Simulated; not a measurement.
# C2H3BO2: single points with varied inputs

Aim: run C2H3BO2 under a spread of inputs, and see what each costs and gives.

The runs use an electronic-structure code, Gaussian basis; the settings change from run to run.

### Step 1. The relaxed structure

An earlier PBE0-D4 in a triple-zeta def2 set relaxation fixed the geometry.

SMILES `B1OC=CO1`, 8 atoms, charge 0, spin multiplicity 1.

Atoms are counted from 1 here; the program's logs count them from 0.

Bond lengths: B1–O2 1.375 Å, B1–O5 1.375 Å, B1–H6 1.184 Å, O2–C3 1.372 Å, C3–C4 1.331 Å, C3–H7 1.077 Å, C4–O5 1.372 Å, C4–H8 1.077 Å. Angles: O2–B1–O5 110.2°, O2–B1–H6 124.9°, O5–B1–H6 124.9°, B1–O2–C3 105.2°, O2–C3–C4 109.7°, O2–C3–H7 118.4°, C4–C3–H7 131.9°, C3–C4–O5 109.7°, C3–C4–H8 131.9°, O5–C4–H8 118.4°, B1–O5–C4 105.2°.

### Step 2. r2SCAN0/ANO-RCC-VTZP

This run has charge +1, multiplicity 2, high accuracy.

Input file in.yaml:

```yaml
crystal:
  periodic: [false, false, false]
  atoms:
    - {symbol: B, position_ang: [-0.466368, 1.186683, 0.074028]}
    - {symbol: O, position_ang: [0.863411, 0.861108, 0.201475]}
    - {symbol: C, position_ang: [0.917285, -0.501276, 0.047737]}
    - {symbol: C, position_ang: [-0.308007, -0.977577, -0.161115]}
    - {symbol: O, position_ang: [-1.212480, 0.054158, -0.152378]}
    - {symbol: H, position_ang: [-0.905339, 2.283369, 0.148474]}
    - {symbol: H, position_ang: [1.876710, -0.986193, 0.110252]}
    - {symbol: H, position_ang: [-0.673113, -1.977372, -0.324374]}
basis:
  gaussian: {orbitals: ANO-RCC-VTZP}
total_charge: 1
magnetization: {spin_polarized: true, initial_magnetization: 1}
hamiltonian: {xc: {name: r2SCAN0}}
accuracy: high
```

Command:

```
$ dft run in.yaml --threads 2 --pin off --events-out ev --progress --plain --max-ram 4352MiB
```

The program printed:

```text
Functional definition: r2SCAN0
  name "r2SCAN0"
  cite "Bursch, Neugebauer, Ehlert & Grimme, J. Chem. Phys. 156, 134105 (2022) doi:10.1063/5.0086040"
  cite "Furness, Kaplan, Ning, Perdew & Sun, J. Phys. Chem. Lett. 11, 8208 (2020) doi:10.1021/acs.jpclett.0c02405"
  cite "Furness, Kaplan, Ning, Perdew & Sun, J. Phys. Chem. Lett. 11, 9248 (2020) doi:10.1021/acs.jpclett.0c03077"
  parent r2scan
  parameter a = 0.25
  parameter k0 = 0.174
  parameter k1 = 0.065
  parameter a1 = 4.9479
  exchange = (1 - a)*r2scan_x(k0 = k0, k1 = k1, a1 = a1) + a*exact_x
  correlation = r2scan_c
3706 factors; integrals over basis functions are off by at most 3.1e-9 eV
mean field evaluation 1: about -6879.4967 eV, gradient 4.9e1 eV
mean field evaluation 2: about -6872.6599 eV, gradient 6.5e1 eV
mean field evaluation 4: about -6887.2241 eV, gradient 2.3e0 eV
mean field evaluation 8: about -6887.4966 eV, gradient 2.0e-1 eV
mean field evaluation 16: about -6887.4968 eV, gradient 3.1e-4 eV
mean field -6887.49679450 eV, -253.1108386847 hartree, gradient 5.7e-8 eV, S^2 0.754345; 0 other end points of the search recorded, 0 dependent functions left out
reference -6887.49679717 eV, -253.1108387831 hartree; 18, 17 occupied and 174, 175 virtual orbitals, 3706 factors
Total energy: -6887.49679717 eV, -253.1108387831 hartree
Relativity: scalar
```

It took 1.7 min on 2 threads of Arm Neoverse V1, shared host; peak memory 1.5 GiB.

⟨S²⟩ 0.754.

### Step 3. wPBEh/aug-pcseg-2

Set apart from the defaults: multiplicity 3.

in.yaml: that of step 2 with these lines changed.

```diff
@@ -12,6 +12,5 @@
 basis:
-  gaussian: {orbitals: ANO-RCC-VTZP}
-total_charge: 1
-magnetization: {spin_polarized: true, initial_magnetization: 1}
-hamiltonian: {xc: {name: r2SCAN0}}
-accuracy: high
+  gaussian: {orbitals: aug-pcseg-2}
+magnetization: {spin_polarized: true, initial_magnetization: 2}
+hamiltonian: {xc: {name: wPBEh}}
+output: {forces: true}
```

Same command.

The program printed, shortened:

```text
Functional definition: wPBEh
  name "wPBEh"
  cite "Heyd, Scuseria & Ernzerhof, J. Chem. Phys. 118, 8207 (2003) doi:10.1063/1.1564060"
  cite "Krukau, Vydrov, Izmaylov & Scuseria, J. Chem. Phys. 125, 224106 (2006) doi:10.1063/1.2404663"
  cite "Heyd & Scuseria, J. Chem. Phys. 120, 7274 (2004) doi:10.1063/1.1668634"
  cite "Ernzerhof & Perdew, J. Chem. Phys. 109, 3313 (1998) doi:10.1063/1.476928"
  cite "Perdew, Burke & Ernzerhof, Phys. Rev. Lett. 77, 3865 (1996) doi:10.1103/PhysRevLett.77.3865"
  parent pbe
[...]
1173 factors; their error is unknown
156 factors; integrals over basis functions are off by at most 4.5e-6 eV
[...]
mean field -6885.82775767 eV, -253.0495027125 hartree, gradient 1.0e-5 eV, S^2 2.008426; 1 other end points of the search recorded, 0 dependent functions left out
[...]
reference -6885.82783909 eV, -253.0495057050 hartree; 19, 17 occupied and 280, 282 virtual orbitals, 1173 factors
Total energy: -6885.82783909 eV, -253.0495057050 hartree
Atom 0 at    -0.466368     1.186683     0.074028 Å, force    -0.002260     0.005858     0.000451 eV/Å
Atom 1 at     0.863411     0.861108     0.201475 Å, force     0.179598     0.417675     0.071617 eV/Å
Atom 2 at     0.917285    -0.501276     0.047737 Å, force     8.888971     2.965302     1.457336 eV/Å
Atom 3 at    -0.308007    -0.977577    -0.161115 Å, force    -8.549381    -3.813432    -1.514931 eV/Å
Atom 4 at    -1.212480     0.054158    -0.152378 Å, force    -0.420669     0.184494    -0.030745 eV/Å
Atom 5 at    -0.905339     2.283369     0.148474 Å, force     0.019436    -0.048792    -0.003348 eV/Å
Atom 6 at     1.876710    -0.986193     0.110252 Å, force    -0.113678     0.122759     0.000299 eV/Å
Atom 7 at    -0.673113    -1.977372    -0.324374 Å, force    -0.002018     0.166135     0.019321 eV/Å
Dipole moment:     0.054942    -0.137260    -0.009313 e Å
```

It took 33 s on 2 threads of Arm Neoverse V1, shared host; peak memory 1.3 GiB.

Largest force 9.483 eV/Å, dipole 0.71 D, ⟨S²⟩ 2.008.

### Step 4. B2GP-PLYP/def2-SVPD

This run has the search for lower states set to full.

in.yaml: that of step 3 with these lines changed.

```diff
@@ -12,5 +12,5 @@
 basis:
-  gaussian: {orbitals: aug-pcseg-2}
-magnetization: {spin_polarized: true, initial_magnetization: 2}
-hamiltonian: {xc: {name: wPBEh}}
+  gaussian: {orbitals: def2-SVPD}
+hamiltonian: {xc: {name: B2GP-PLYP}}
+scf: {lower_state_search: full}
 output: {forces: true}
```

The command is unchanged.

The program printed, shortened:

```text
Functional definition: B2GP-PLYP
  name "B2GP-PLYP"
  cite "Karton, Tarnopolsky, Lamère, Schatz & Martin, J. Phys. Chem. A 112, 12868 (2008) doi:10.1021/jp801805p"
  cite "Becke, Phys. Rev. A 38, 3098 (1988) doi:10.1103/PhysRevA.38.3098"
  cite "Lee, Yang & Parr, Phys. Rev. B 37, 785 (1988) doi:10.1103/PhysRevB.37.785"
[...]
1284 factors; integrals over basis functions are off by at most 1.1e-3 eV
[...]
mean field -6873.59433062 eV, -252.5999325607 hartree, gradient 3.1e-6 eV, S^2 0.000000; 0 other end points of the search recorded, 0 dependent functions left out
5 core orbitals not correlated: weight in the atoms' cores, before any rotation towards them, 1.000 or more for the frozen orbitals, at most 0.000 for the correlated occupied ones
reference -6873.59444565 eV, -252.5999367880 hartree; 13, 13 occupied and 112, 112 virtual orbitals, 1284 factors
second order -22.95925477 eV of doubles, -0.00000000 eV of singles
[...]
Total energy: -6881.85977737 eV, -252.9036821262 hartree
Atom 0 at    -0.466368     1.186683     0.074028 Å, force    -0.137593     0.343934     0.023380 eV/Å
Atom 1 at     0.863411     0.861108     0.201475 Å, force     0.090747     0.158373     0.029929 eV/Å
Atom 2 at     0.917285    -0.501276     0.047737 Å, force     0.605827     0.058496     0.082495 eV/Å
Atom 3 at    -0.308007    -0.977577    -0.161115 Å, force    -0.483134    -0.364807    -0.103252 eV/Å
Atom 4 at    -1.212480     0.054158    -0.152378 Å, force    -0.176097     0.054799    -0.015459 eV/Å
Atom 5 at    -0.905339     2.283369     0.148474 Å, force    -0.017053     0.042362     0.002835 eV/Å
Atom 6 at     1.876710    -0.986193     0.110252 Å, force     0.156627    -0.108477     0.006739 eV/Å
Atom 7 at    -0.673113    -1.977372    -0.324374 Å, force    -0.039324    -0.184681    -0.026667 eV/Å
Dipole moment:     0.120926    -0.302101    -0.020500 e Å
```

It took 9 s on 2 threads of Arm Neoverse V1, shared host; peak memory 0.48 GiB.

Largest force 0.614 eV/Å, dipole 1.57 D.

### Step 5. B97M-V/6-31G*

This run has density fitting with cc-pVTZ-jkfit.

in.yaml: that of step 4 with these lines changed.

```diff
@@ -12,5 +12,3 @@
 basis:
-  gaussian: {orbitals: def2-SVPD}
-hamiltonian: {xc: {name: B2GP-PLYP}}
-scf: {lower_state_search: full}
-output: {forces: true}
+  gaussian: {orbitals: "6-31G*", fitting: {mean_field: cc-pVTZ-jkfit}}
+hamiltonian: {xc: {name: B97M-V}}
```

The command is unchanged.

The program printed, shortened:

```text
Functional definition: B97M-V
  name "B97M-V"
  cite "Mardirossian & Head-Gordon, J. Chem. Phys. 142, 074111 (2015) doi:10.1063/1.4907719"
  cite "Becke, J. Chem. Phys. 107, 8554 (1997) doi:10.1063/1.475007"
  cite "Vydrov & Van Voorhis, J. Chem. Phys. 133, 244103 (2010) doi:10.1063/1.3521275"
  # Of w^i u^j: cxij and so on, Table III.
[...]
  gx(w, u) = cx00 + cx01*u + cx02*u^2 + (cx10 + cx11*u)*w
  gss(w, u) = css00 + css02*u^2 + css10*w + (css32*w^3 + css42*w^4)*u^2
  gos(w, u) = cos00 + cos01*u + cos03*u^3 + cos10*w + cos32*w^3*u^2
[...]
      + integral(e_c_pw_mod_opposite_spin*gos(b97_w_opposite, b97_u_opposite)) + vv10(b, c)
485 factors; integrals over basis functions are off by at most 1.6e-1 eV
[...]
mean field -6893.60594974 eV, -253.3353459991 hartree, gradient 5.0e-5 eV, S^2 0.000000; 0 other end points of the search recorded, 0 dependent functions left out
reference -6893.60598177 eV, -253.3353471760 hartree; 18, 18 occupied and 63, 63 virtual orbitals, 485 factors
Total energy: -6893.60598177 eV, -253.3353471760 hartree
```

Wall time 3.8 s (2 threads of Arm Neoverse V1, shared host).

### Step 6. B97M-V/def2-SVPD

Options: charge -1, multiplicity 2, coordinates scaled by 0.92.

Input file in.yaml:

```yaml
crystal:
  periodic: [false, false, false]
  atoms:
    - {symbol: B, position_ang: [-0.429058, 1.091748, 0.068106]}
    - {symbol: O, position_ang: [0.794338, 0.792219, 0.185357]}
    - {symbol: C, position_ang: [0.843902, -0.461174, 0.043918]}
    - {symbol: C, position_ang: [-0.283366, -0.899370, -0.148226]}
    - {symbol: O, position_ang: [-1.115482, 0.049826, -0.140188]}
    - {symbol: H, position_ang: [-0.832912, 2.100699, 0.136596]}
    - {symbol: H, position_ang: [1.726574, -0.907298, 0.101432]}
    - {symbol: H, position_ang: [-0.619264, -1.819182, -0.298424]}
basis:
  gaussian: {orbitals: def2-SVPD}
total_charge: -1
magnetization: {spin_polarized: true, initial_magnetization: 1}
hamiltonian: {xc: {name: B97M-V}}
output: {forces: true}
```

Same command.

The program printed:

```text
Functional definition: B97M-V
  name "B97M-V"
  cite "Mardirossian & Head-Gordon, J. Chem. Phys. 142, 074111 (2015) doi:10.1063/1.4907719"
  cite "Becke, J. Chem. Phys. 107, 8554 (1997) doi:10.1063/1.475007"
  cite "Vydrov & Van Voorhis, J. Chem. Phys. 133, 244103 (2010) doi:10.1063/1.3521275"
  # Of w^i u^j: cxij and so on, Table III.
  parameter cx00 = 1.000
  parameter cx01 = 1.308
  parameter cx02 = 1.901
  parameter cx10 = 0.416
  parameter cx11 = 3.070
  parameter css00 = 1.000
  parameter css02 = -1.855
  parameter css10 = -5.668
  parameter css32 = -20.497
  parameter css42 = -20.364
  parameter cos00 = 1.000
  parameter cos01 = 1.573
  parameter cos03 = -6.298
  parameter cos10 = 2.535
  parameter cos32 = -6.427
  parameter b = 6.0
  parameter c = 0.01
  gx(w, u) = cx00 + cx01*u + cx02*u^2 + (cx10 + cx11*u)*w
  gss(w, u) = css00 + css02*u^2 + css10*w + (css32*w^3 + css42*w^4)*u^2
  gos(w, u) = cos00 + cos01*u + cos03*u^3 + cos10*w + cos32*w^3*u^2
  exchange = spin_sum(e_x_unif_s*gx(b97_w, b97_u_x))
  correlation = spin_sum(e_c_pw_mod_same_spin*gss(b97_w, b97_u_same))
      + integral(e_c_pw_mod_opposite_spin*gos(b97_w_opposite, b97_u_opposite)) + vv10(b, c)
1059 factors; their error is unknown
mean field evaluation 1: about -6883.3881 eV, gradient 1.7e1 eV
mean field evaluation 2: about -6879.9686 eV, gradient 1.5e1 eV
mean field evaluation 4: about -6884.8226 eV, gradient 2.6e0 eV
mean field evaluation 8: about -6884.9395 eV, gradient 1.8e-1 eV
mean field evaluation 16: about -6884.8749 eV, gradient 3.8e-3 eV
mean field evaluation 32: about -6882.5242 eV, gradient 2.9e0 eV
a density is far from that of the atoms, so the factors are made again for it
1331 factors; integrals over basis functions are off by at most 6.8e-4 eV
mean field -6884.87481248 eV, -253.0144826228 hartree, gradient 3.1e-5 eV, S^2 0.753056; 0 other end points of the search recorded, 0 dependent functions left out
the calculation of the forces begins
reference -6884.87486504 eV, -253.0144845544 hartree; 19, 18 occupied and 111, 112 virtual orbitals, 1331 factors
Total energy: -6884.87486504 eV, -253.0144845544 hartree
Atom 0 at    -0.429058     1.091748     0.068106 Å, force    -1.877665     4.690730     0.318340 eV/Å
Atom 1 at     0.794338     0.792219     0.185357 Å, force     5.946684     4.999254     1.330156 eV/Å
Atom 2 at     0.843902    -0.461174     0.043918 Å, force     6.199757    -1.024629     0.652289 eV/Å
Atom 3 at    -0.283366    -0.899370    -0.148226 Å, force    -3.820239    -4.919621    -1.055715 eV/Å
Atom 4 at    -1.115482     0.049826    -0.140188 Å, force    -7.808648    -0.347606    -1.014471 eV/Å
Atom 5 at    -0.832912     2.100699     0.136596 Å, force    -1.119749     2.797202     0.189833 eV/Å
Atom 6 at     1.726574    -0.907298     0.101432 Å, force     3.840648    -2.086665     0.233095 eV/Å
Atom 7 at    -0.619264    -1.819182    -0.298424 Å, force    -1.360788    -4.108664    -0.653528 eV/Å
Dipole moment:     0.310868    -0.776602    -0.052703 e Å
```

Run time: 65 s. Hardware: 2 threads of Arm Neoverse V1, shared host; peak memory 0.51 GiB.

Largest force 7.882 eV/Å, ⟨S²⟩ 0.753.

(Part 1 of 2 ends here.)
